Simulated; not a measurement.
KCo2As2:

```
CELL_PARAMETERS angstrom
-1.86997 1.86997 6.81991
1.86997 -1.86997 6.81991
1.86997 1.86997 -6.81991
ATOMIC_POSITIONS crystal
As 0.65345 0.65345 0.00000
As 0.34655 0.34655 0.00000
Co 0.25000 0.75000 0.50000
Co 0.75000 0.25000 0.50000
K 0.00000 0.00000 0.00000
```

The cell is a database's computed one.

Alike in all runs: program unnamed; functional PBEsol; potentials or basis built-in PAW; cutoff 420 eV (not typed: the program's choice for these potentials); k mesh 8 × 8 × 8; occupations fermi-dirac, width 0.05 eV.

Starts and where they ended:

| start | free energy over the lowest (meV/atom) | net moment (μB) | site or absolute moments (μB) | gap |
| --- | --- | --- | --- | --- |
| collinear spin, ferromagnetic start of up to 4 μB; fixed moment 8 | 1400.3 | 8.00 | As +0.43; Co +2.47; K +0.20 | - |
| collinear spin, ferromagnetic start of up to 0.5 μB; fixed moment 1 | 33.6 | 1.00 | As +0.02; Co +0.40; K +0.01 | - |
| collinear spin, ferromagnetic start of up to 1 μB; fixed moment 2 | 106.3 | 2.00 | As +0.02; Co +0.85; K +0.02 | - |
| collinear spin, ferromagnetic start of up to 1.5 μB; fixed moment 3 | 198.7 | 3.00 | As +0.05; Co +1.24; K +0.04 | - |
| collinear spin, program default start; fixed moment 0 | 0.0 | 0.00 | - | - |
| collinear spin, ferromagnetic start of up to 2.5 μB; fixed moment 5 | 446.6 | 5.00 | As +0.16; Co +1.87; K +0.07 | - |
| collinear spin, ferromagnetic start of up to 3 μB; fixed moment 6 | 634.6 | 6.00 | As +0.25; Co +2.11; K +0.09 | - |
| collinear spin, ferromagnetic start of up to 2 μB; fixed moment 4 | 306.6 | 4.00 | As +0.09; Co +1.58; K +0.05 | - |

All polarised runs hold their moment fixed, so the table maps the energy against it. A still lower state may exist.

Caveats: the total moment is fixed, so each spin has its own Fermi level; forces of over 1 eV/Å show positions far from the minimum, so gaps and moduli don't describe the material at rest (some runs).

Timing: 8 timed runs behind this (PBEsol single point; inputs of 5 atoms) needed 19 to 52 s of wall time each (median 33 s), on 1 to 2 threads of Arm Neoverse V2 or Intel Xeon at 2.3 GHz. Launch command of the longest: `dft run input.yaml --threads 1 --pin off --max-ram 3584MiB --backend cpu --events-out ev --progress --plain --runs-dir out`. The hosts were shared with other jobs. The program was a development build.
